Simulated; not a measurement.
# C6H17NO3Zr: single points with varied inputs, part 2 of 2

Gaussian basis; the settings change from run to run. Earlier steps stand in the parts before.

### Step 6. B3LYP/def2-SVPD

Options: a grid of angular degree 23, finite nuclei, high accuracy.

Input file in.yaml:

```yaml
crystal:
  periodic: [false, false, false]
  atoms:
    - {symbol: C, position_ang: [-1.672375, -2.990955, -1.096758]}
    - {symbol: O, position_ang: [-0.743009, -1.997824, -0.832360]}
    - {symbol: Zr, position_ang: [0.339999, -0.407800, -0.676656]}
    - {symbol: O, position_ang: [0.738433, 0.260590, -2.466687]}
    - {symbol: O, position_ang: [-0.465303, 1.002668, 0.366435]}
    - {symbol: C, position_ang: [-1.313157, 2.017034, 0.819858]}
    - {symbol: C, position_ang: [-2.751015, 1.531501, 0.821614]}
    - {symbol: C, position_ang: [-1.130787, 3.261825, -0.028249]}
    - {symbol: N, position_ang: [2.055934, -0.941144, 0.293609]}
    - {symbol: C, position_ang: [2.808822, -0.068729, 1.158266]}
    - {symbol: C, position_ang: [2.661165, -2.241884, 0.160662]}
    - {symbol: H, position_ang: [-2.632790, -2.768556, -0.617402]}
    - {symbol: H, position_ang: [-1.843992, -3.090924, -2.174912]}
    - {symbol: H, position_ang: [-1.320793, -3.957280, -0.717127]}
    - {symbol: H, position_ang: [1.345981, 0.493823, -3.162089]}
    - {symbol: H, position_ang: [-1.023821, 2.251975, 1.854674]}
    - {symbol: H, position_ang: [-3.072784, 1.302041, -0.198490]}
    - {symbol: H, position_ang: [-2.847835, 0.626977, 1.425506]}
    - {symbol: H, position_ang: [-3.420427, 2.292910, 1.229385]}
    - {symbol: H, position_ang: [-0.088108, 3.585193, -0.012658]}
    - {symbol: H, position_ang: [-1.752572, 4.080699, 0.342035]}
    - {symbol: H, position_ang: [-1.409625, 3.055711, -1.065298]}
    - {symbol: H, position_ang: [2.313055, 0.900557, 1.259890]}
    - {symbol: H, position_ang: [2.914960, -0.492461, 2.168783]}
    - {symbol: H, position_ang: [3.824310, 0.113156, 0.774076]}
    - {symbol: H, position_ang: [2.057966, -2.890109, -0.482159]}
    - {symbol: H, position_ang: [2.758880, -2.745875, 1.134463]}
    - {symbol: H, position_ang: [3.668889, -2.183108, -0.278430]}
basis:
  gaussian: {orbitals: def2-SVPD, final_grid: {core_spheres: 8, valence_spheres: 7, degree: 23}, nuclear_model: gaussian}
hamiltonian: {xc: {name: B3LYP}}
accuracy: high
output: {forces: true}
```

On the command line:

```bash
dft run in.yaml --threads 11 --pin off --events-out ev --progress --plain --max-ram 174080MiB --backend cuda --devices 0, --max-vram 75GiB
```

Output:

```text
Functional definition: B3LYP
  name "B3LYP"
  cite "Stephens, Devlin, Chabalowski & Frisch, J. Phys. Chem. 98, 11623 (1994) doi:10.1021/j100096a001"
  cite "Becke, Phys. Rev. A 38, 3098 (1988) doi:10.1103/PhysRevA.38.3098"
  cite "Lee, Yang & Parr, Phys. Rev. B 37, 785 (1988) doi:10.1103/PhysRevB.37.785"
  cite "Vosko, Wilk & Nusair, Can. J. Phys. 58, 1200 (1980) doi:10.1139/p80-159"
  parameter a0 = 0.2
  parameter ax = 0.72
  parameter ac = 0.81
  exchange = (1 - a0 - ax)*slater_x + ax*b88_x + a0*exact_x
  correlation = (1 - ac)*vwn_rpa_c + ac*lyp_c
7741 factors; integrals over basis functions are off by at most 1.4e-8 eV
mean field evaluation 1: about -15376.7642 eV, gradient 1.2e2 eV
mean field evaluation 2: about -15274.1537 eV, gradient 2.6e2 eV
mean field evaluation 4: about -15407.3583 eV, gradient 1.4e1 eV
mean field evaluation 8: about -15408.0559 eV, gradient 1.5e0 eV
mean field evaluation 16: about -15408.0608 eV, gradient 6.4e-4 eV
mean field -15408.06084126 eV, -566.2357919576 hartree, gradient 3.7e-8 eV, S^2 0.000000; 0 other end points of the search recorded, 0 dependent functions left out
the calculation of the forces begins
reference -15408.06093207 eV, -566.2357952947 hartree; 48, 48 occupied and 331, 331 virtual orbitals, 7741 factors
Total energy: -15408.06093207 eV, -566.2357952947 hartree
Atom 0 at    -1.672375    -2.990955    -1.096758 Å, force    -0.031292    -0.053554    -0.010152 eV/Å
Atom 1 at    -0.743009    -1.997824    -0.832360 Å, force    -0.131494    -0.217281    -0.003323 eV/Å
Atom 2 at     0.339999    -0.407800    -0.676656 Å, force     0.066720    -0.023823     0.063567 eV/Å
Atom 3 at     0.738433     0.260590    -2.466687 Å, force     0.013018     0.118596    -0.312923 eV/Å
Atom 4 at    -0.465303     1.002668     0.366435 Å, force    -0.002641     0.118297     0.169936 eV/Å
Atom 5 at    -1.313157     2.017034     0.819858 Å, force    -0.035678     0.062449     0.046066 eV/Å
Atom 6 at    -2.751015     1.531501     0.821614 Å, force    -0.120544    -0.050322     0.048042 eV/Å
Atom 7 at    -1.130787     3.261825    -0.028249 Å, force     0.049561     0.106253    -0.027131 eV/Å
Atom 8 at     2.055934    -0.941144     0.293609 Å, force     0.107244    -0.032241     0.071157 eV/Å
Atom 9 at     2.808822    -0.068729     1.158266 Å, force    -0.002830     0.116958     0.054111 eV/Å
Atom 10 at     2.661165    -2.241884     0.160662 Å, force    -0.014179    -0.128631    -0.061021 eV/Å
Atom 11 at    -2.632790    -2.768556    -0.617402 Å, force    -0.225437     0.043580     0.110754 eV/Å
Atom 12 at    -1.843992    -3.090924    -2.174912 Å, force    -0.044365    -0.028940    -0.249495 eV/Å
Atom 13 at    -1.320793    -3.957280    -0.717127 Å, force     0.071844    -0.235133     0.086590 eV/Å
Atom 14 at     1.345981     0.493823    -3.162089 Å, force     0.131945     0.078804    -0.228816 eV/Å
Atom 15 at    -1.023821     2.251975     1.854674 Å, force     0.050081     0.047362     0.189462 eV/Å
Atom 16 at    -3.072784     1.302041    -0.198490 Å, force    -0.079010    -0.047986    -0.206562 eV/Å
Atom 17 at    -2.847835     0.626977     1.425506 Å, force    -0.026418    -0.184755     0.134029 eV/Å
Atom 18 at    -3.420427     2.292910     1.229385 Å, force    -0.146270     0.158834     0.089244 eV/Å
Atom 19 at    -0.088108     3.585193    -0.012658 Å, force     0.218515     0.084046     0.003987 eV/Å
Atom 20 at    -1.752572     4.080699     0.342035 Å, force    -0.129784     0.182337     0.073628 eV/Å
Atom 21 at    -1.409625     3.055711    -1.065298 Å, force    -0.065526    -0.023591    -0.218739 eV/Å
Atom 22 at     2.313055     0.900557     1.259890 Å, force    -0.063981     0.202095     0.033599 eV/Å
Atom 23 at     2.914960    -0.492461     2.168783 Å, force     0.032543    -0.085235     0.224093 eV/Å
Atom 24 at     3.824310     0.113156     0.774076 Å, force     0.217942     0.042664    -0.073247 eV/Å
Atom 25 at     2.057966    -2.890109    -0.482159 Å, force    -0.092307    -0.146012    -0.125490 eV/Å
Atom 26 at     2.758880    -2.745875     1.134463 Å, force     0.032435    -0.105462     0.209161 eV/Å
Atom 27 at     3.668889    -2.183108    -0.278430 Å, force     0.219909     0.000690    -0.090526 eV/Å
Dipole moment:    -0.021477     0.014131     0.021578 e Å
```

It took 8 s on 1 × H100 with 11 threads of AMD EPYC 7R13, shared host; peak host memory 1.8 GiB.

Largest force 0.335 eV/Å, dipole 0.16 D.

### Step 7. B2PLYP/x2c-TZVPPall

in.yaml: that of step 6 with these lines changed.

```diff
@@ -32,5 +32,3 @@
 basis:
-  gaussian: {orbitals: def2-SVPD, final_grid: {core_spheres: 8, valence_spheres: 7, degree: 23}, nuclear_model: gaussian}
-hamiltonian: {xc: {name: B3LYP}}
-accuracy: high
-output: {forces: true}
+  gaussian: {orbitals: x2c-TZVPPall}
+hamiltonian: {xc: {name: B2PLYP}}
```

Launched as before.

Output:

```text
Functional definition: B2PLYP
  name "B2PLYP"
  cite "Grimme, J. Chem. Phys. 124, 034108 (2006) doi:10.1063/1.2148954"
  cite "Becke, Phys. Rev. A 38, 3098 (1988) doi:10.1103/PhysRevA.38.3098"
  cite "Lee, Yang & Parr, Phys. Rev. B 37, 785 (1988) doi:10.1103/PhysRevB.37.785"
  parameter a = 0.53
  parameter c = 0.27
  exchange = (1 - a)*b88_x + a*exact_x
  correlation = (1 - c)*lyp_c + c*(mp2_os + mp2_ss)
3816 factors; integrals over basis functions are off by at most 1.0e-3 eV
mean field evaluation 1: about -112002.1946 eV, gradient 1.1e2 eV
mean field evaluation 2: about -112002.4252 eV, gradient 1.1e2 eV
mean field evaluation 4: about -112023.2506 eV, gradient 2.0e1 eV
mean field evaluation 8: about -112024.0046 eV, gradient 1.9e0 eV
mean field evaluation 16: about -112024.0104 eV, gradient 3.9e-4 eV
mean field -112024.01041218 eV, -4116.8064500463 hartree, gradient 6.3e-6 eV, S^2 0.000000; 0 other end points of the search recorded, 0 dependent functions left out
24 core orbitals not correlated: weight in the atoms' cores, before any rotation towards them, 1.000 or more for the frozen orbitals, at most 0.000 for the correlated occupied ones
reference -112024.01072450 eV, -4116.8064615236 hartree; 38, 38 occupied and 565, 565 virtual orbitals, 3816 factors
second order -77.51612958 eV of doubles, -0.00000000 eV of singles
Total energy: -112044.94007949 eV, -4117.5756011330 hartree
Relativity: scalar
```

Wall time 6 s (1 × H100 with 11 threads of AMD EPYC 7R13, shared host); peak host memory 3.9 GiB.

### Step 8. wB97X-V/ANO-RCC-VTZP

Set apart from the defaults: a grid of angular degree 47, the search for lower states set to off.

in.yaml: that of step 7 with these lines changed.

```diff
@@ -32,3 +32,5 @@
 basis:
-  gaussian: {orbitals: x2c-TZVPPall}
-hamiltonian: {xc: {name: B2PLYP}}
+  gaussian: {orbitals: ANO-RCC-VTZP, final_grid: {core_spheres: 20, valence_spheres: 16, degree: 47}}
+hamiltonian: {xc: {name: wB97X-V}}
+scf: {lower_state_search: off}
+output: {forces: true}
```

Same command.

Output:

```text
Functional definition: wB97X-V
  name "wB97X-V"
  cite "Mardirossian & Head-Gordon, Phys. Chem. Chem. Phys. 16, 9904 (2014) doi:10.1039/C3CP54374A"
  cite "Becke, J. Chem. Phys. 107, 8554 (1997) doi:10.1063/1.475007"
  cite "Vydrov & Van Voorhis, J. Chem. Phys. 133, 244103 (2010) doi:10.1063/1.3521275"
  parameter omega = 0.3/bohr
  parameter cx = 0.167
  parameter cx1 = 0.603
  parameter cx2 = 1.194
  parameter css0 = 0.556
  parameter css1 = -0.257
  parameter cos0 = 1.219
  parameter cos1 = -1.850
  parameter b = 6.0
  parameter c = 0.01
  exchange = spin_sum(e_x_unif_sr(omega)*poly(b97_u_x, 1 - cx, cx1, cx2)) + cx*exact_x_sr(omega) + exact_x_lr(omega)
  correlation = spin_sum(e_c_pw_same_spin*poly(b97_u_same, css0, css1))
      + integral(e_c_pw_opposite_spin*poly(b97_u_opposite, cos0, cos1)) + vv10(b, c)
these checks for a lower state are left out or cut short: stability, starts, cluster_reference, orbital_swaps, neighbouring_geometries, increment
3818 factors; their error is unknown
1052 factors; integrals over basis functions are off by at most 8.7e-6 eV
mean field evaluation 1: about -112036.3337 eV, gradient 1.0e2 eV
mean field evaluation 2: about -112028.6520 eV, gradient 1.3e2 eV
mean field evaluation 4: about -112055.5269 eV, gradient 3.4e0 eV
mean field evaluation 8: about -112055.5715 eV, gradient 4.8e-1 eV
mean field evaluation 16: about -112055.5847 eV, gradient 1.2e-3 eV
mean field -112055.58467145 eV, -4117.9667826723 hartree, gradient 8.9e-6 eV, S^2 0.000000; 0 other end points of the search recorded, 0 dependent functions left out
the calculation of the forces begins
reference -112055.58466537 eV, -4117.9667824492 hartree; 62, 62 occupied and 544, 544 virtual orbitals, 3818 factors
Total energy: -112055.58466537 eV, -4117.9667824492 hartree
Relativity: scalar
Atom 0 at    -1.672375    -2.990955    -1.096758 Å, force    -0.284172    -0.326963    -0.075819 eV/Å
Atom 1 at    -0.743009    -1.997824    -0.832360 Å, force     0.243846     0.309970     0.056035 eV/Å
Atom 2 at     0.339999    -0.407800    -0.676656 Å, force     0.024486    -0.030274     0.077455 eV/Å
Atom 3 at     0.738433     0.260590    -2.466687 Å, force     0.012724     0.015861    -0.035292 eV/Å
Atom 4 at    -0.465303     1.002668     0.366435 Å, force     0.181214    -0.263363    -0.164407 eV/Å
Atom 5 at    -1.313157     2.017034     0.819858 Å, force    -0.053664     0.196496     0.293219 eV/Å
Atom 6 at    -2.751015     1.531501     0.821614 Å, force    -0.155809    -0.063238    -0.007053 eV/Å
Atom 7 at    -1.130787     3.261825    -0.028249 Å, force     0.025694     0.131364    -0.102589 eV/Å
Atom 8 at     2.055934    -0.941144     0.293609 Å, force    -0.331988     0.104830    -0.177046 eV/Å
Atom 9 at     2.808822    -0.068729     1.158266 Å, force     0.202054     0.174362     0.208494 eV/Å
Atom 10 at     2.661165    -2.241884     0.160662 Å, force     0.169583    -0.290475    -0.006653 eV/Å
Atom 11 at    -2.632790    -2.768556    -0.617402 Å, force     0.008283     0.011581     0.004432 eV/Å
Atom 12 at    -1.843992    -3.090924    -2.174912 Å, force     0.010226     0.011952     0.002967 eV/Å
Atom 13 at    -1.320793    -3.957280    -0.717127 Å, force     0.006682     0.007057     0.002130 eV/Å
Atom 14 at     1.345981     0.493823    -3.162089 Å, force    -0.009488     0.005957    -0.014031 eV/Å
Atom 15 at    -1.023821     2.251975     1.854674 Å, force     0.001193    -0.006178    -0.012069 eV/Å
Atom 16 at    -3.072784     1.302041    -0.198490 Å, force    -0.004135    -0.005658    -0.030978 eV/Å
Atom 17 at    -2.847835     0.626977     1.425506 Å, force     0.002288    -0.019491     0.012959 eV/Å
Atom 18 at    -3.420427     2.292910     1.229385 Å, force    -0.007961     0.019269     0.007086 eV/Å
Atom 19 at    -0.088108     3.585193    -0.012658 Å, force     0.022222     0.003773     0.001497 eV/Å
Atom 20 at    -1.752572     4.080699     0.342035 Å, force    -0.015964     0.012226     0.009920 eV/Å
Atom 21 at    -1.409625     3.055711    -1.065298 Å, force    -0.007743    -0.011319    -0.028602 eV/Å
Atom 22 at     2.313055     0.900557     1.259890 Å, force    -0.009300     0.025123     0.004351 eV/Å
Atom 23 at     2.914960    -0.492461     2.168783 Å, force    -0.006870    -0.004351    -0.000935 eV/Å
Atom 24 at     3.824310     0.113156     0.774076 Å, force    -0.002494    -0.001310    -0.007151 eV/Å
Atom 25 at     2.057966    -2.890109    -0.482159 Å, force    -0.013024    -0.017300    -0.017489 eV/Å
Atom 26 at     2.758880    -2.745875     1.134463 Å, force    -0.006094     0.004219     0.002860 eV/Å
Atom 27 at     3.668889    -2.183108    -0.278430 Å, force    -0.001791     0.005881    -0.003290 eV/Å
Dipole moment:    -0.024348     0.019247     0.013666 e Å
Checks for a lower state left out: stability, starts, cluster_reference, orbital_swaps, neighbouring_geometries, increment
```

Wall time 15 s (1 × H100 with 11 threads of AMD EPYC 7R13, shared host); peak host memory 2.9 GiB.

Largest force 0.440 eV/Å, dipole 0.16 D.

### Step 9. r2SCAN50/def2-TZVPP

Options: a point charge of -1.00 e beside it, the search for lower states set to light.

in.yaml: that of step 8 with these lines changed.

```diff
@@ -32,5 +32,4 @@
 basis:
-  gaussian: {orbitals: ANO-RCC-VTZP, final_grid: {core_spheres: 20, valence_spheres: 16, degree: 47}}
-hamiltonian: {xc: {name: wB97X-V}}
-scf: {lower_state_search: off}
-output: {forces: true}
+  gaussian: {orbitals: def2-TZVPP, point_charges: [{charge: -1.00, position_ang: [7.852, 0.185, 0.097]}]}
+hamiltonian: {xc: {name: r2SCAN50}}
+scf: {lower_state_search: light}
```

Same command.

Output:

```text
Functional definition: r2SCAN50
  name "r2SCAN50"
  cite "Bursch, Neugebauer, Ehlert & Grimme, J. Chem. Phys. 156, 134105 (2022) doi:10.1063/5.0086040"
  cite "Furness, Kaplan, Ning, Perdew & Sun, J. Phys. Chem. Lett. 11, 8208 (2020) doi:10.1021/acs.jpclett.0c02405"
  cite "Furness, Kaplan, Ning, Perdew & Sun, J. Phys. Chem. Lett. 11, 9248 (2020) doi:10.1021/acs.jpclett.0c03077"
  parent r2scan
  parameter a = 0.5
  parameter k0 = 0.174
  parameter k1 = 0.065
  parameter a1 = 4.9479
  exchange = (1 - a)*r2scan_x(k0 = k0, k1 = k1, a1 = a1) + a*exact_x
  correlation = r2scan_c
3439 factors; their error is unknown
mean field evaluation 1: about -15390.6123 eV, gradient 1.0e2 eV
mean field evaluation 2: about -15379.6013 eV, gradient 1.3e2 eV
mean field evaluation 4: about -15410.3197 eV, gradient 3.6e0 eV
mean field evaluation 8: about -15410.3550 eV, gradient 4.0e-1 eV
mean field evaluation 16: about -15410.4351 eV, gradient 1.7e-3 eV
mean field -15410.43511609 eV, -566.3230449483 hartree, gradient 2.0e-5 eV, S^2 0.000000; 0 other end points of the search recorded, 0 dependent functions left out
reference -15410.43513195 eV, -566.3230455309 hartree; 48, 48 occupied and 556, 556 virtual orbitals, 3439 factors
Total energy: -15410.43513195 eV, -566.3230455309 hartree
```

Run time: 2.5 s. Hardware: 1 × H100 with 11 threads of AMD EPYC 7R13, shared host.

### Step 10. The runs in one table

| level | charge | multiplicity | geometry | functions | energy (eV) | time |
| --- | --- | --- | --- | --- | --- | --- |
| wB97X-V/STO-3G | 0 | 1 | relaxed, point charge | 94 | -109320.926 | 3.3 s |
| LC-wPBE/def2-mTZVP | 0 | 1 | relaxed | 289 | -15412.952 | 2.7 s |
| PBE-QIDH/cc-pVTZ-DK | 0 | 1 | relaxed | 615 | -112027.570 | 12 s |
| revPBE/ANO-RCC-VTZP | 0 | 1 | relaxed | 606 | -112055.967 | 9 s |
| B3LYP/def2-SVPD | 0 | 1 | relaxed | 379 | -15408.061 | 8 s |
| B2PLYP/x2c-TZVPPall | 0 | 1 | relaxed | 627 | -112044.940 | 6 s |
| wB97X-V/ANO-RCC-VTZP | 0 | 1 | relaxed | 606 | -112055.585 | 15 s |
| r2SCAN50/def2-TZVPP | 0 | 1 | relaxed, point charge | 604 | -15410.435 | 2.5 s |

### Step 11. Results

This closing draws on all 2 parts.

| quantity | value |
| --- | --- |
| runs | 8 |
| quickest | r2SCAN50/def2-TZVPP, 2.5 s |
| slowest | wB97X-V/ANO-RCC-VTZP, 15 s |
| spread of total energies, same state and geometry | 96647.9 eV |
| dipole, same state and geometry | 0.11 to 0.17 D |

In words: wB97X-V/ANO-RCC-VTZP took 6 times as long as r2SCAN50/def2-TZVPP. The jobs differ in tasks and options as well as level. The totals spread over 96648 eV; they can't be compared across methods or bases. Some of these runs are scalar-relativistic and others not, which shifts the totals of all-electron atoms past neon by eV; core potentials, where a basis has them, take the core out of the total altogether. At the PBE0-D4/def2-TZVP geometry and in the same state, runs without warnings or point charges leave forces up to 0.51 eV/Å (revPBE/ANO-RCC-VTZP).
